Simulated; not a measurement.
# Cl2FHSSn: a spread of methods and bases

Aim: run Cl2FHSSn under a spread of inputs, and see what each costs and gives.

The runs use an electronic-structure code, Gaussian basis; the settings change from run to run.

## Step 1: The geometry

An earlier PBE0-D4 in a triple-zeta def2 set relaxation fixed the geometry. Sn takes a core potential in def2 sets; no spin-orbit term is included.

SMILES `[F][Sn]([SH])([Cl])[Cl]`, 6 atoms, charge 0, spin multiplicity 1.

Atoms are counted from 1 here; the program's logs count them from 0.

Bond lengths: F1–Sn2 1.900 Å, Sn2–S3 2.358 Å, Sn2–Cl4 2.288 Å, Sn2–Cl5 2.293 Å, S3–H6 1.346 Å. Angles: F1–Sn2–S3 110.9°, F1–Sn2–Cl4 106.1°, F1–Sn2–Cl5 104.2°, S3–Sn2–Cl4 110.7°, S3–Sn2–Cl5 113.4°, Cl4–Sn2–Cl5 111.1°, Sn2–S3–H6 91.4°.

## Step 2: CAM-B3LYP/def2-TZVPP

This run has charge -1, multiplicity 2, atoms shaken by 0.03 Å, relativity set to none.

in.yaml

```yaml
crystal:
  periodic: [false, false, false]
  atoms:
    - {symbol: F, position_ang: [-1.864143, 0.301123, 0.699307]}
    - {symbol: Sn, position_ang: [-0.350770, -0.055313, -0.257709]}
    - {symbol: S, position_ang: [1.374379, -0.953074, 1.077866]}
    - {symbol: Cl, position_ang: [-0.964398, -1.562679, -1.922426]}
    - {symbol: Cl, position_ang: [0.304060, 1.922662, -1.276142]}
    - {symbol: H, position_ang: [1.635189, 0.216399, 1.603620]}
basis:
  gaussian: {orbitals: def2-TZVPP}
total_charge: -1
magnetization: {spin_polarized: true, initial_magnetization: 1}
hamiltonian: {xc: {name: CAM-B3LYP}, pseudopotentials: {relativity: none}}
output: {forces: true}
```

On the command line:

```bash
> dft run in.yaml --threads 4 --pin off --events-out ev --progress --plain --max-ram 10444MiB
```

Log, shortened:

```text
Functional definition: CAM-B3LYP
  name "CAM-B3LYP"
  cite "Yanai, Tew & Handy, Chem. Phys. Lett. 393, 51 (2004) doi:10.1016/j.cplett.2004.06.011"
  cite "Iikura, Tsuneda, Yanai & Hirao, J. Chem. Phys. 115, 3540 (2001) doi:10.1063/1.1383587"
  cite "Becke, Phys. Rev. A 38, 3098 (1988) doi:10.1103/PhysRevA.38.3098"
  cite "Lee, Yang & Parr, Phys. Rev. B 37, 785 (1988) doi:10.1103/PhysRevB.37.785"
  cite "Vosko, Wilk & Nusair, Can. J. Phys. 58, 1200 (1980) doi:10.1139/p80-159"
[...]
  # Exact exchange under (alpha + beta erf(omega r))/r, Becke's under what is left of 1/r.
[...]
1569 factors; their error is unknown
267 factors; integrals over basis functions are off by at most 1.0e-5 eV
[...]
mean field -44452.91216973 eV, -1633.6143909716 hartree, gradient 4.1e-5 eV, S^2 0.754489; 0 other end points of the search recorded, 0 dependent functions left out
[...]
reference -44452.91230609 eV, -1633.6143959828 hartree; 42, 41 occupied and 179, 180 virtual orbitals, 1569 factors
Total energy: -44452.91230609 eV, -1633.6143959828 hartree
Atom 0 at    -1.864143     0.301123     0.699307 Å, force    -3.840452     0.898044     2.444026 eV/Å
Atom 1 at    -0.350770    -0.055313    -0.257709 Å, force     1.778520    -0.480245    -1.488426 eV/Å
Atom 2 at     1.374379    -0.953074     1.077866 Å, force     1.943703    -1.975692     1.442695 eV/Å
Atom 3 at    -0.964398    -1.562679    -1.922426 Å, force    -0.697585    -1.608323    -1.598014 eV/Å
Atom 4 at     0.304060     1.922662    -1.276142 Å, force     0.675335     2.400837    -1.107450 eV/Å
Atom 5 at     1.635189     0.216399     1.603620 Å, force     0.140479     0.765378     0.307170 eV/Å
Dipole moment:     0.068152     0.066719     0.193541 e Å
```

Run time: 5.5 s. Hardware: 4 threads of Intel Xeon 6975P-C, shared host; peak memory 1.2 GiB.

Largest force 4.640 eV/Å, ⟨S²⟩ 0.754.

## Step 3: r2SCAN0/def2-TZVP

Options: D4 dispersion, the search for lower states set to light.

in.yaml

```yaml
crystal:
  periodic: [false, false, false]
  atoms:
    - {symbol: F, position_ang: [-1.880162, 0.379790, 0.704729]}
    - {symbol: Sn, position_ang: [-0.327308, -0.054434, -0.301247]}
    - {symbol: S, position_ang: [1.341423, -0.979420, 1.083838]}
    - {symbol: Cl, position_ang: [-0.997885, -1.567091, -1.880854]}
    - {symbol: Cl, position_ang: [0.290132, 1.931072, -1.268589]}
    - {symbol: H, position_ang: [1.615901, 0.226185, 1.615921]}
basis:
  gaussian: {orbitals: def2-TZVP}
hamiltonian: {xc: {name: r2SCAN0}, dispersion: d4}
scf: {lower_state_search: light}
```

Same command.

Log, shortened:

```text
Functional definition: r2SCAN0
  name "r2SCAN0"
  cite "Bursch, Neugebauer, Ehlert & Grimme, J. Chem. Phys. 156, 134105 (2022) doi:10.1063/5.0086040"
  cite "Furness, Kaplan, Ning, Perdew & Sun, J. Phys. Chem. Lett. 11, 8208 (2020) doi:10.1021/acs.jpclett.0c02405"
  cite "Furness, Kaplan, Ning, Perdew & Sun, J. Phys. Chem. Lett. 11, 9248 (2020) doi:10.1021/acs.jpclett.0c03077"
  parent r2scan
[...]
1468 factors; their error is unknown
[...]
mean field -44449.27757532 eV, -1633.4808220907 hartree, gradient 7.0e-5 eV, S^2 0.000000; 0 other end points of the search recorded, 0 dependent functions left out
reference -44449.27758503 eV, -1633.4808224475 hartree; 41, 41 occupied and 157, 157 virtual orbitals, 1468 factors
Total energy: -44449.34377217 eV, -1633.4832547798 hartree
```

Run time: 2.2 s. Hardware: 4 threads of Intel Xeon 6975P-C, shared host; peak memory 0.56 GiB.

## Step 4: revPBE0/def2-SVPD

This run has finite nuclei, D4 dispersion, high accuracy.

in.yaml, as its differences from that of step 3:

```diff
@@ -10,4 +10,4 @@
 basis:
-  gaussian: {orbitals: def2-TZVP}
-hamiltonian: {xc: {name: r2SCAN0}, dispersion: d4}
-scf: {lower_state_search: light}
+  gaussian: {orbitals: def2-SVPD, nuclear_model: gaussian}
+hamiltonian: {xc: {name: revPBE0}, dispersion: d4}
+accuracy: high
```

The command is unchanged.

Log, shortened:

```text
Functional definition: revPBE0
  name "revPBE0"
  cite "Zhang & Yang, Phys. Rev. Lett. 80, 890 (1998) doi:10.1103/PhysRevLett.80.890"
  cite "Adamo & Barone, J. Chem. Phys. 110, 6158 (1999) doi:10.1063/1.478522"
  cite "Perdew, Burke & Ernzerhof, Phys. Rev. Lett. 77, 3865 (1996) doi:10.1103/PhysRevLett.77.3865"
[...]
2872 factors; integrals over basis functions are off by at most 3.2e-9 eV
[...]
mean field -44430.38185709 eV, -1632.7864172535 hartree, gradient 5.0e-8 eV, S^2 0.000000; 0 other end points of the search recorded, 0 dependent functions left out
reference -44430.38186090 eV, -1632.7864173937 hartree; 41, 41 occupied and 103, 103 virtual orbitals, 2872 factors
Total energy: -44430.89220213 eV, -1632.8051720880 hartree
```

It took 3.8 s on 4 threads of Intel Xeon 6975P-C, shared host; peak memory 0.79 GiB.

## Step 5: MP2/ANO-RCC-VTZP

Options: charge +1, multiplicity 2.

in.yaml, as its differences from that of step 4:

```diff
@@ -10,4 +10,6 @@
 basis:
-  gaussian: {orbitals: def2-SVPD, nuclear_model: gaussian}
-hamiltonian: {xc: {name: revPBE0}, dispersion: d4}
-accuracy: high
+  gaussian: {orbitals: ANO-RCC-VTZP}
+total_charge: 1
+magnetization: {spin_polarized: true, initial_magnetization: 1}
+hamiltonian: {xc: {name: HF}}
+correlation: {method: mp2}
```

The command is unchanged.

Log, shortened:

```text
Functional definition: HF
  name "HF"
  cite "Fock, Z. Phys. 61, 126 (1930) doi:10.1007/BF01340294"
  parent pbe
[...]
1469 factors; integrals over basis functions are off by at most 8.8e-4 eV
[...]
mean field -206648.22439840 eV, -7594.1821754440 hartree, gradient 1.9e-6 eV, S^2 0.764915; 3 other end points of the search recorded, 0 dependent functions left out
34 core orbitals not correlated: weight in the atoms' cores, before any rotation towards them, 1.000 or more for the frozen orbitals, at most 0.000 for the correlated occupied ones
reference -206648.22439840 eV, -7594.1821754440 hartree; 21, 20 occupied and 159, 160 virtual orbitals, 1469 factors
second order -34.80061013 eV of doubles, -0.00000000 eV of singles
Total energy: -206683.02500854 eV, -7595.4610742778 hartree
Relativity: scalar
```

It took 20 s on 4 threads of Intel Xeon 6975P-C, shared host; peak memory 1.2 GiB.

⟨S²⟩ 0.765.

## Step 6: BHLYP/def2-mTZVP

Set apart from the defaults: charge +1, multiplicity 2, atoms shaken by 0.08 Å, D3(BJ) with three-body dispersion.

in.yaml

```yaml
crystal:
  periodic: [false, false, false]
  atoms:
    - {symbol: F, position_ang: [-1.817229, 0.344845, 0.880475]}
    - {symbol: Sn, position_ang: [-0.327981, -0.085304, -0.271532]}
    - {symbol: S, position_ang: [1.410030, -1.081140, 1.165575]}
    - {symbol: Cl, position_ang: [-0.883564, -1.675249, -1.843241]}
    - {symbol: Cl, position_ang: [0.271747, 2.042143, -1.040066]}
    - {symbol: H, position_ang: [1.649710, 0.287727, 1.644442]}
basis:
  gaussian: {orbitals: def2-mTZVP}
total_charge: 1
magnetization: {spin_polarized: true, initial_magnetization: 1}
hamiltonian: {xc: {name: BHLYP}, dispersion: d3bjatm}
```

Launched as before.

Log:

```text
Functional definition: BHLYP
  name "BHLYP"
  cite "Becke, J. Chem. Phys. 98, 1372 (1993) doi:10.1063/1.464304"
  cite "Becke, Phys. Rev. A 38, 3098 (1988) doi:10.1103/PhysRevA.38.3098"
  cite "Lee, Yang & Parr, Phys. Rev. B 37, 785 (1988) doi:10.1103/PhysRevB.37.785"
  parameter a = 0.5
  exchange = (1 - a)*b88_x + a*exact_x
  correlation = lyp_c
1175 factors; integrals over basis functions are off by at most 7.3e-4 eV
mean field evaluation 1: about -44429.6602 eV, gradient 4.5e1 eV
mean field evaluation 2: about -44389.7099 eV, gradient 1.1e2 eV
mean field evaluation 4: about -44437.0087 eV, gradient 6.0e0 eV
mean field evaluation 8: about -44437.2630 eV, gradient 1.4e-1 eV
mean field evaluation 16: about -44437.2636 eV, gradient 6.9e-3 eV
mean field -44437.26358010 eV, -1633.0393159095 hartree, gradient 7.8e-5 eV, S^2 0.755802; 2 other end points of the search recorded, 0 dependent functions left out
reference -44437.26377522 eV, -1633.0393230802 hartree; 41, 40 occupied and 83, 84 virtual orbitals, 1175 factors
Total energy: -44437.62136911 eV, -1633.0524644134 hartree
```

It took 2.1 s on 4 threads of Intel Xeon 6975P-C, shared host.

⟨S²⟩ 0.756.

## Step 7: B2GP-PLYP/def2-SVPD

This run has unrestricted orbitals.

in.yaml

```yaml
crystal:
  periodic: [false, false, false]
  atoms:
    - {symbol: F, position_ang: [-1.880162, 0.379790, 0.704729]}
    - {symbol: Sn, position_ang: [-0.327308, -0.054434, -0.301247]}
    - {symbol: S, position_ang: [1.341423, -0.979420, 1.083838]}
    - {symbol: Cl, position_ang: [-0.997885, -1.567091, -1.880854]}
    - {symbol: Cl, position_ang: [0.290132, 1.931072, -1.268589]}
    - {symbol: H, position_ang: [1.615901, 0.226185, 1.615921]}
basis:
  gaussian: {orbitals: def2-SVPD}
magnetization: {spin_polarized: true, initial_magnetization: 0}
hamiltonian: {xc: {name: B2GP-PLYP}}
```

Launched as before.

Log, shortened:

```text
Functional definition: B2GP-PLYP
  name "B2GP-PLYP"
  cite "Karton, Tarnopolsky, Lamère, Schatz & Martin, J. Phys. Chem. A 112, 12868 (2008) doi:10.1021/jp801805p"
  cite "Becke, Phys. Rev. A 38, 3098 (1988) doi:10.1103/PhysRevA.38.3098"
  cite "Lee, Yang & Parr, Phys. Rev. B 37, 785 (1988) doi:10.1103/PhysRevB.37.785"
[...]
1463 factors; integrals over basis functions are off by at most 1.0e-3 eV
[...]
mean field -44400.78651801 eV, -1631.6988086028 hartree, gradient 7.3e-6 eV, S^2 0.000000; 0 other end points of the search recorded, 0 dependent functions left out
20 core orbitals not correlated: weight in the atoms' cores, before any rotation towards them, 1.000 or more for the frozen orbitals, at most 0.000 for the correlated occupied ones
reference -44400.78665270 eV, -1631.6988135525 hartree; 21, 21 occupied and 103, 103 virtual orbitals, 1463 factors
second order -23.43562114 eV of doubles, -0.00000000 eV of singles
Total energy: -44409.22347631 eV, -1632.0088611015 hartree
```

Run time: 2.6 s. Hardware: 4 threads of Intel Xeon 6975P-C, shared host; peak memory 0.66 GiB.

⟨S²⟩ 0.000.

## Step 8: revPBE0/ANO-RCC-VTZP

Set apart from the defaults: unrestricted orbitals, D3(BJ) with three-body dispersion.

in.yaml, as its differences from that of step 7:

```diff
@@ -10,4 +10,5 @@
 basis:
-  gaussian: {orbitals: def2-SVPD}
+  gaussian: {orbitals: ANO-RCC-VTZP}
 magnetization: {spin_polarized: true, initial_magnetization: 0}
-hamiltonian: {xc: {name: B2GP-PLYP}}
+hamiltonian: {xc: {name: revPBE0}, dispersion: d3bjatm}
+output: {forces: true}
```

The command is unchanged.

Log, shortened:

```text
Functional definition: revPBE0
  name "revPBE0"
  cite "Zhang & Yang, Phys. Rev. Lett. 80, 890 (1998) doi:10.1103/PhysRevLett.80.890"
  cite "Adamo & Barone, J. Chem. Phys. 110, 6158 (1999) doi:10.1063/1.478522"
  cite "Perdew, Burke & Ernzerhof, Phys. Rev. Lett. 77, 3865 (1996) doi:10.1103/PhysRevLett.77.3865"
[...]
1469 factors; integrals over basis functions are off by at most 8.8e-4 eV
[...]
mean field -206790.75807112 eV, -7599.4201913036 hartree, gradient 5.6e-5 eV, S^2 0.000000; 0 other end points of the search recorded, 0 dependent functions left out
[...]
reference -206790.75814736 eV, -7599.4201941054 hartree; 55, 55 occupied and 159, 159 virtual orbitals, 1469 factors
Total energy: -206791.16426071 eV, -7599.4351184957 hartree
Relativity: scalar
Atom 0 at    -1.880162     0.379790     0.704729 Å, force    -0.130957     0.034163     0.085279 eV/Å
Atom 1 at    -0.327308    -0.054434    -0.301247 Å, force     0.037297     0.003022     0.019197 eV/Å
Atom 2 at     1.341423    -0.979420     1.083838 Å, force     0.093522    -0.060341     0.070003 eV/Å
Atom 3 at    -0.997885    -1.567091    -1.880854 Å, force    -0.040382    -0.105765    -0.108199 eV/Å
Atom 4 at     0.290132     1.931072    -1.268589 Å, force     0.043760     0.123709    -0.064033 eV/Å
Atom 5 at     1.615901     0.226185     1.615921 Å, force    -0.003239     0.005212    -0.002247 eV/Å
Dipole moment:     0.437257    -0.048882     0.134644 e Å
```

It took 14 s on 4 threads of Intel Xeon 6975P-C, shared host; peak memory 1.2 GiB.

Largest force 0.160 eV/Å, dipole 2.21 D, ⟨S²⟩ 0.000.

## Step 9: CAM-B3LYP/def2-TZVP

Options: D3(BJ) dispersion, high accuracy.

in.yaml, as its differences from that of step 8:

```diff
@@ -10,5 +10,4 @@
 basis:
-  gaussian: {orbitals: ANO-RCC-VTZP}
-magnetization: {spin_polarized: true, initial_magnetization: 0}
-hamiltonian: {xc: {name: revPBE0}, dispersion: d3bjatm}
-output: {forces: true}
+  gaussian: {orbitals: def2-TZVP}
+hamiltonian: {xc: {name: CAM-B3LYP}, dispersion: d3bj}
+accuracy: high
```

Launched as before.

Log, shortened:

```text
Functional definition: CAM-B3LYP
  name "CAM-B3LYP"
  cite "Yanai, Tew & Handy, Chem. Phys. Lett. 393, 51 (2004) doi:10.1016/j.cplett.2004.06.011"
  cite "Iikura, Tsuneda, Yanai & Hirao, J. Chem. Phys. 115, 3540 (2001) doi:10.1063/1.1383587"
  cite "Becke, Phys. Rev. A 38, 3098 (1988) doi:10.1103/PhysRevA.38.3098"
  cite "Lee, Yang & Parr, Phys. Rev. B 37, 785 (1988) doi:10.1103/PhysRevB.37.785"
  cite "Vosko, Wilk & Nusair, Can. J. Phys. 58, 1200 (1980) doi:10.1139/p80-159"
[...]
  # Exact exchange under (alpha + beta erf(omega r))/r, Becke's under what is left of 1/r.
[...]
3364 factors; integrals over basis functions are off by at most 4.2e-8 eV
575 factors; integrals over basis functions are off by at most 1.4e-9 eV
[...]
mean field -44451.91996610 eV, -1633.5779281605 hartree, gradient 1.2e-8 eV, S^2 0.000000; 0 other end points of the search recorded, 0 dependent functions left out
reference -44451.91998704 eV, -1633.5779289302 hartree; 41, 41 occupied and 157, 157 virtual orbitals, 3364 factors
Total energy: -44452.12961397 eV, -1633.5856325777 hartree
```

Wall time 6.5 s (4 threads of Intel Xeon 6975P-C, shared host); peak memory 1.4 GiB.

## Step 10: B2GP-PLYP/def2-mTZVPP

Options: atoms shaken by 0.15 Å, high accuracy.

in.yaml

```yaml
crystal:
  periodic: [false, false, false]
  atoms:
    - {symbol: F, position_ang: [-1.863275, 0.445797, 0.656127]}
    - {symbol: Sn, position_ang: [-0.386968, -0.057107, -0.276021]}
    - {symbol: S, position_ang: [1.481984, -0.987346, 1.231288]}
    - {symbol: Cl, position_ang: [-0.867169, -1.423736, -2.028234]}
    - {symbol: Cl, position_ang: [0.273790, 1.701415, -1.273453]}
    - {symbol: H, position_ang: [1.755924, 0.249060, 1.786024]}
basis:
  gaussian: {orbitals: def2-mTZVPP}
hamiltonian: {xc: {name: B2GP-PLYP}}
accuracy: high
output: {forces: true}
```

Same command.

Log, shortened:

```text
Functional definition: B2GP-PLYP
  name "B2GP-PLYP"
  cite "Karton, Tarnopolsky, Lamère, Schatz & Martin, J. Phys. Chem. A 112, 12868 (2008) doi:10.1021/jp801805p"
  cite "Becke, Phys. Rev. A 38, 3098 (1988) doi:10.1103/PhysRevA.38.3098"
  cite "Lee, Yang & Parr, Phys. Rev. B 37, 785 (1988) doi:10.1103/PhysRevB.37.785"
[...]
2776 factors; integrals over basis functions are off by at most 6.2e-9 eV
[...]
mean field -44414.88503411 eV, -1632.2169195132 hartree, gradient 4.9e-8 eV, S^2 0.000000; 0 other end points of the search recorded, 0 dependent functions left out
20 core orbitals not correlated: weight in the atoms' cores, before any rotation towards them, 1.000 or more for the frozen orbitals, at most 0.000 for the correlated occupied ones
reference -44414.88505437 eV, -1632.2169202579 hartree; 21, 21 occupied and 105, 105 virtual orbitals, 2776 factors
second order -25.87831033 eV of doubles, -0.00000000 eV of singles
[...]
Total energy: -44424.20124609 eV, -1632.5592839888 hartree
Atom 0 at    -1.863275     0.445797     0.656127 Å, force    -2.722136     0.667936     1.721115 eV/Å
Atom 1 at    -0.386968    -0.057107    -0.276021 Å, force     2.968669    -4.239283     1.565014 eV/Å
Atom 2 at     1.481984    -0.987346     1.231288 Å, force    -1.077598     1.224496    -0.535802 eV/Å
Atom 3 at    -0.867169    -1.423736    -2.028234 Å, force    -0.339093    -0.790237    -0.354849 eV/Å
Atom 4 at     0.273790     1.701415    -1.273453 Å, force     1.460172     3.932534    -1.945265 eV/Å
Atom 5 at     1.755924     0.249060     1.786024 Å, force    -0.290015    -0.795446    -0.450213 eV/Å
Dipole moment:     0.221268     0.074956     0.127973 e Å
```

Wall time 12 s (4 threads of Intel Xeon 6975P-C, shared host); peak memory 0.76 GiB.

Largest force 5.407 eV/Å, dipole 1.28 D.

## Step 11: All runs side by side

| level | charge | multiplicity | geometry | functions | energy (eV) | time |
| --- | --- | --- | --- | --- | --- | --- |
| CAM-B3LYP/def2-TZVPP | -1 | 2 | shaken | 221 | -44452.912 | 5.5 s |
| r2SCAN0/def2-TZVP | 0 | 1 | relaxed | 198 | -44449.344 | 2.2 s |
| revPBE0/def2-SVPD | 0 | 1 | relaxed | 144 | -44430.892 | 3.8 s |
| MP2/ANO-RCC-VTZP | 1 | 2 | relaxed | 214 | -206683.025 | 20 s |
| BHLYP/def2-mTZVP | 1 | 2 | shaken | 124 | -44437.621 | 2.1 s |
| B2GP-PLYP/def2-SVPD | 0 | 1 | relaxed | 144 | -44409.223 | 2.6 s |
| revPBE0/ANO-RCC-VTZP | 0 | 1 | relaxed | 214 | -206791.164 | 14 s |
| CAM-B3LYP/def2-TZVP | 0 | 1 | relaxed | 198 | -44452.130 | 6.5 s |
| B2GP-PLYP/def2-mTZVPP | 0 | 1 | shaken | 146 | -44424.201 | 12 s |

## Step 12: Outcome

| quantity | value |
| --- | --- |
| runs | 9 |
| quickest | BHLYP/def2-mTZVP, 2.1 s |
| slowest | MP2/ANO-RCC-VTZP, 20 s |
| spread of total energies, same state and geometry | 162381.9 eV |

Run time spans a factor of 9, from BHLYP/def2-mTZVP to MP2/ANO-RCC-VTZP. The jobs differ in tasks and options as well as level. The totals spread over 162382 eV; they can't be compared across methods or bases. Some of these runs are scalar-relativistic and others not, which shifts the totals of all-electron atoms past neon by several eV an atom and more; core potentials, where a basis has them, take the core out of the total altogether. At the PBE0-D4/def2-TZVP geometry and in the same state, the sound runs without point charges leave forces up to 0.16 eV/Å (revPBE0/ANO-RCC-VTZP), against 5.4 eV/Å where the atoms were moved.
